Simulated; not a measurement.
# H₂ on a Al(111) slab cut from the Fm-3m phase: a line through an energy map, part 4 of 4

How does the energy of H₂ on a Al(111) slab cut from the Fm-3m phase (12 atoms of substrate and one adsorbate in a 2 × 2 cell) vary with height of the H2 axis above the plane of Al9, at distance H13-H14 = 0.919 Å?

DFT PBE, scalar-relativistic, plane waves, PAW.

### 13 Grid point (0.919 Å, 3.60 Å)

Input file input.yaml:

```yaml
crystal:
  lattice:
    - [5.7143028096, 0.0, 0.0]
    - [-2.8571514048, 4.948731398, 0.0]
    - [0.0, 0.0, 22.6016424636]
  atoms:
    - { symbol: Al, position: [0.3333333333, 0.1666666667, 0.1769782885] }
    - { symbol: Al, position: [0.3333333333, 0.6666666667, 0.1769782885] }
    - { symbol: Al, position: [0.8333333333, 0.1666666667, 0.1769782885] }
    - { symbol: Al, position: [0.8333333333, 0.6666666667, 0.1769782885] }
    - { symbol: Al, position: [0.1666666667, 0.3333333333, 0.2787817904] }
    - { symbol: Al, position: [0.1666666667, 0.8333333333, 0.2787817904] }
    - { symbol: Al, position: [0.6666666667, 0.3333333333, 0.2787817904] }
    - { symbol: Al, position: [0.6666666667, 0.8333333333, 0.2787817904] }
    - { symbol: Al, position: [0.0, 0.0, 0.3805759903] }
    - { symbol: Al, position: [0.0, 0.5, 0.3805759903] }
    - { symbol: Al, position: [0.5, 0.0, 0.3805759903] }
    - { symbol: Al, position: [0.5, 0.5, 0.3805759903] }
    - { symbol: H, position: [0.2035739604, 0.4071479207, 0.53985645] }
    - { symbol: H, position: [0.2964260396, 0.5928520793, 0.53985645] }
basis:
  ecutwfc: 420
kpoints:
  mp_grid: { grid: [6, 6, 1] }
hamiltonian:
  xc: pbe
scf:
  occupations: { method: gaussian, width: 0.1 }
output:
  forces: true
  eigenvalues: true
efield:
  axis: 3
  dipole_correction: true
  ramp_width: 0.04
```

Launch:

```bash
> dft run input.yaml --threads 4 --pin off --max-ram 12288MiB --backend cpu --events-out ev --progress --plain --runs-dir out
```

The program printed:

```text
Warning: RAYON_NUM_THREADS=4 ignored (pool sized by the plan → 4); use --threads N
Engine: dft, aarch64-unknown-linux-gnu
Pseudopotentials: kind: paw
Pseudopotential: Al, paw, valence charge 3, recommended cutoff 420 eV (normal), Al.paw
Pseudopotential: H, paw, valence charge 1, recommended cutoff 420 eV (normal), H.paw
Functional definition: PBE
  parameter kappa = 0.804
  parameter beta = 0.06672455060314922
  exchange = pbe_x(kappa = kappa, mu = beta*pi^2/3)
  correlation = pbe_c(beta = beta)
Crystal: 14 atoms, lattice volume = 639.142 Å³
Basis set: ecut = 420 eV, 12591 PW (Γ), exchange–correlation on 80×80×320 points (8 copies of the dense FFT grid, shifted against one another)
Bands: 33, of which v1, the nominal top of the filled ones, is band 19 counted from 1 (18 counted from 0)
Symmetry: 2 space group operations
Space group: Cm (ITA 8), of the structure as read, at distance tolerance 8.6e-5 Å
k-points: 13 of 36 (time reversal used)
Non-local potential: Al, projectors of the file, l = 0: 2, l = 1: 2, l = 2: 1
Non-local potential: H, projectors of the file, l = 0: 2, l = 1: 1
PAW form: soft (Blöchl's): semilocal exchange-correlation on the pseudo side does not see the compensation charge
PAW one-centre angular grid: Al, 110 points (default); XC on 64 Gauss nodes
PAW one-centre angular grid: H, 110 points (default); XC on 64 Gauss nodes
Initial density: superposition of atomic densities (neutral atoms: chi_scale 0, normalization atom), corrected by the library's trained network
Initial wavefunctions: pseudopotential atomic-orbital guess
Functional: x = pbe(κ = 0.804, μ = 0.2195149727645171), c = pbe(β = 0.06672455060314922)
SCF iter   1: F=—  HF=-6478.645076 eV  |F-HF|=—  |Δ(HF+E_count)|=         —  Δρ=1.91e-3  dr2=2.98e-1  ethr=1.77e-3  p=-0.054 e·Å  D=-1.53e-2 V/Å  ΔV_dip=0.34 eV  dr2_dipole=8.10e-3  V_vac-E_F(+/−)=4.36/4.02 eV  ⟨swp⟩=13.3  Hψ=3037  notcnv=0  defer=1
efield: sawtooth ramp at fractional position 0.8384 (placed from the atoms, in the widest stretch of the axis that holds none; the zero of the levels goes with the place), width 0.0400; the density the first Hamiltonian is built on has a dipole p = -0.054 e·Å; the dipole correction subtracts the counter field D = -1.53e-2 V/Å, which shifts the + side's vacuum level by +0.34 eV against the − side's; the planar-averaged density in the ramp window peaks in size at 4.1e-5 e/Å³
preconditioner: auto → LDOS  [metal: Δε(μ)=0.085 eV  Ē_g=6.464 eV  σ=0.100 eV  W_gap=0.43  n_scr=66 (ndim 8)  ℏωp=9.1 eV  f_vac=0.524  D(μ)=5.42/eV (n_scr^D=8)  β→1.0]
SCF iter   2: F=—  HF=-6478.608954 eV  |F-HF|=—  |Δ(HF+E_count)|=   3.61e-2  Δρ=9.51e-4  dr2=2.08e-2  ethr=7.83e-4  p=0.011 e·Å  D=3.15e-3 V/Å  ΔV_dip=-0.07 eV  dr2_dipole=1.10e-3  V_vac-E_F(+/−)=3.82/3.89 eV  ⟨swp⟩=2.8  Hψ=674  notcnv=0  defer=72
SCF iter   3: F=—  HF=-6478.607293 eV  |F-HF|=—  |Δ(HF+E_count)|=   1.66e-3  Δρ=2.15e-4  dr2=2.64e-3  ethr=5.46e-5  p=-0.001 e·Å  D=-3.81e-4 V/Å  ΔV_dip=0.01 eV  dr2_dipole=2.33e-5  V_vac-E_F(+/−)=3.95/3.94 eV  ⟨swp⟩=2.6  Hψ=651  notcnv=0  defer=64
SCF iter   4: F=—  HF=-6478.607124 eV  |F-HF|=—  |Δ(HF+E_count)|=   1.69e-4  Δρ=4.97e-5  dr2=8.36e-5  ethr=6.95e-6  p=-0.001 e·Å  D=-3.52e-4 V/Å  ΔV_dip=0.01 eV  dr2_dipole=3.15e-6  V_vac-E_F(+/−)=3.93/3.92 eV  ⟨swp⟩=1.6  Hψ=562  notcnv=0  defer=57
SCF iter   5: F=—  HF=-6478.607091 eV  |F-HF|=—  |Δ(HF+E_count)|=   3.37e-5  Δρ=1.57e-5  dr2=7.64e-6  ethr=2.20e-7  p=-0.001 e·Å  D=-2.73e-4 V/Å  ΔV_dip=0.01 eV  dr2_dipole=7.83e-7  V_vac-E_F(+/−)=3.92/3.92 eV  ⟨swp⟩=2.3  Hψ=620  notcnv=0  defer=57
SCF iter   6: F=—  HF=-6478.607092 eV  |F-HF|=—  |Δ(HF+E_count)|=   1.66e-6  Δρ=3.96e-6  dr2=1.04e-7  ethr=2.01e-8  p=-0.001 e·Å  D=-2.56e-4 V/Å  ΔV_dip=0.01 eV  dr2_dipole=1.88e-9  V_vac-E_F(+/−)=3.92/3.92 eV  ⟨swp⟩=2.6  Hψ=582  notcnv=0  defer=57
SCF iter   7: F=-6478.607093 eV  HF=-6478.607093 eV  |F-HF|=4.37e-8  |Δ(HF+E_count)|=   3.85e-7  Δρ=1.00e-6  dr2=8.76e-9  ethr=2.63e-10  p=-0.001 e·Å  D=-2.61e-4 V/Å  ΔV_dip=0.01 eV  dr2_dipole=2.90e-11  V_vac-E_F(+/−)=3.92/3.92 eV  ⟨swp⟩=22.4  Hψ=2996  notcnv=0
SCF 1 converged in 7 iterations: F = -6478.607093 eV  dr2 = 8.76e-9
SCF converged after 7 iterations
Free energy (F): -6478.607093 eV
Harris-Foulkes:  -6478.607093 eV  (|F-HF|=4.37e-8)
Internal energy: -6478.575877 eV  (E = F + TS)
E sigma→0 (E₀):  -6478.591485 eV
Entropy (-TS):   -0.031216 eV (-2.230 meV/atom)
Fermi energy:    -0.142938 eV
Dipole field:    D = -0.000265 V/Å  (p = -0.000936 e·Å, saw-weighted, corrected)
Work function:   Φ+ = 3.9242 eV   Φ− = 3.9182 eV
Levels:          The Fermi level and band energies are counted from a zero that moves with the ramp; work functions are not
--- Per-component energies (eV) ---
  E_band       = -164.140451
  E_kinetic    = 284.542579
  E_local      = -7391.375469  (includes V_loc(G=0)·N_el)
  E_nonlocal   = 128.758471
  E_hartree    = 3608.620136
  E_xc         = -485.698596
  E_vxc        = -358.360103  (∫ρ·V_xc dr)
  E_paw        = -5608.718107  (= ΣΔE_a)
  E_vpaw       = -44.926488  (= ΣTr[D̂ρ^β])
  E_aug_tail   = -0.002278  (compensation charges beyond the density's cutoff)
  E_efield     = 0.000000  (sawtooth field / dipole correction)
  E_vefield    = -0.015002  (∫n·V_field dr)
  E_ewald      = 2985.297388
  E_smearing   = -0.031216  (= −TS)
  E_closure    = 0.000000  (closes the sum)
  Σ components = -6478.607093   (vs F -6478.607093, Δ=0.00e0)
--- Forces (eV/Å), atoms counted from 1 ---
  atom   1  Al    -0.00072402     0.00142966     0.00268487
  atom   2  Al     0.00000000    -0.00314403     0.00087015
  atom   3  Al     0.00072402     0.00142966     0.00268487
  atom   4  Al     0.00000000    -0.00000081     0.00196537
  atom   5  Al     0.00000000     0.00447468    -0.00578827
  atom   6  Al     0.00081060    -0.00342182    -0.00154474
  atom   7  Al     0.00000000     0.00417811     0.00180674
  atom   8  Al    -0.00081060    -0.00342182    -0.00154474
  atom   9  Al     0.00000000     0.00165450     0.00069864
  atom  10  Al     0.00260889     0.00171207    -0.00405004
  atom  11  Al     0.00000000    -0.00503091     0.00054587
  atom  12  Al    -0.00260889     0.00171207    -0.00405004
  atom  13  H      0.00000000     3.50592568     0.00375619
  atom  14  H      0.00000000    -3.50749238     0.00196691
  max |Σ_I F_I| component: 4.66e-6 eV/Å
--- Band table (eV; the first three rows and the last of 13) ---
  k-point 0: bands = ["-10.7068", "-9.0009", "-6.3372", "-5.9142", "-4.8347", "-4.8338", "-4.8337", "-4.8026", "-4.8025", "-4.8014", "-3.4234", "-3.4234", "-3.4218", "-3.1755", "-2.8783", "-2.8778", "-2.8770", "-0.5311", "-0.5293", "-0.5287", "-0.2946", "-0.2940", "-0.2929", "0.4101", "2.4221", "2.4458", "2.4505", "2.4800", "2.4963", "2.4998", "2.9924", "3.4839", "4.1805"]
  k-point 1: bands = ["-10.5396", "-8.8350", "-6.5873", "-6.1901", "-5.8892", "-5.6178", "-5.6168", "-4.9214", "-3.9809", "-3.9795", "-3.7162", "-3.7161", "-3.0204", "-2.8758", "-2.1257", "-2.0592", "-2.0584", "-1.1364", "-1.1362", "-0.9796", "0.5554", "0.6404", "0.6423", "0.7371", "1.6301", "1.7123", "1.7137", "3.0079", "3.4121", "3.4777", "3.4783", "3.8308", "3.8323"]
  k-point 2: bands = ["-10.0392", "-8.3386", "-8.0557", "-6.3750", "-6.1036", "-6.1009", "-5.9587", "-5.6039", "-4.4431", "-4.4413", "-3.7001", "-2.5546", "-2.4105", "-2.4100", "-1.6641", "-1.6619", "-0.7865", "-0.5259", "-0.5253", "-0.2342", "0.9870", "1.0486", "1.0538", "1.2962", "1.5431", "1.5468", "2.2194", "2.2218", "2.6745", "3.2577", "3.2923", "3.3004", "3.7999"]
  k-point 12: bands = ["-9.5406", "-8.5489", "-7.8442", "-7.5642", "-6.8617", "-5.9564", "-5.8652", "-5.1356", "-4.6556", "-4.1736", "-3.2254", "-3.0413", "-2.7716", "-2.0869", "-1.1649", "-1.1574", "-0.9833", "-0.3352", "-0.1606", "0.2326", "0.9608", "1.0026", "1.4280", "1.7231", "1.8228", "1.9072", "2.3160", "2.6626", "2.8496", "3.2070", "3.5246", "3.6004", "3.7078"]
```

It took 4.8 s on 4 threads of Arm Neoverse V2, shared host; peak memory 0.91 GiB.

This gives work function 3.92 eV.

### 14 Results

The summary covers parts 1 to 4.

| height of the H2 axis above the plane of Al9 (Å) | step | energy (eV) | slope (eV per Å) | work function of the top face (eV) | dipole moment (e·Å) |
| --- | --- | --- | --- | --- | --- |
| 0.45 | 3 | 2.86 | −3.23 | 3.63 | 0.030 |
| 0.77 | 4 | 1.87 | −2.64 | 3.58 | 0.038 |
| 1.09 | 5 | 1.23 | −1.46 | 3.63 | 0.039 |
| 1.41 | 6 | 0.87 | −0.87 | 3.77 | 0.033 |
| 1.73 | 7 | 0.60 | −0.82 | 3.88 | 0.024 |
| 2.05 | 8 | 0.36 | −0.68 | 3.92 | 0.015 |
| 2.60 | 11 | 0.09 | −0.28 | 3.91 | 0.006 |
| 3.00 | 12 | 0.024 | −0.10 | 3.92 | 0.002 |
| 3.60 | 13 | 0.00 | −0.01 | 3.92 | −0.001 |

Energies count from the lowest point of the line. Slopes come from the forces (and the stress, where the cell changes), not from differences of energies.

| run | outcome |
| --- | --- |
| step 9, run with an altered structure (against step 8) | refused |

Along this line the energy keeps falling to 3.60 Å, the edge of the range. The highest point computed, at 0.45 Å, lies 2.86 eV above the lowest. This is one cut through a surface in two coordinates; the map's lowest point lies off it. The runs have no spin polarisation; an open-shell atom or a torn bond's fragment regains its moment more than about 2.3 Å from its partners, so points where that holds lie too high, by up to some tenths of an eV; an intact closed-shell molecule is not affected.
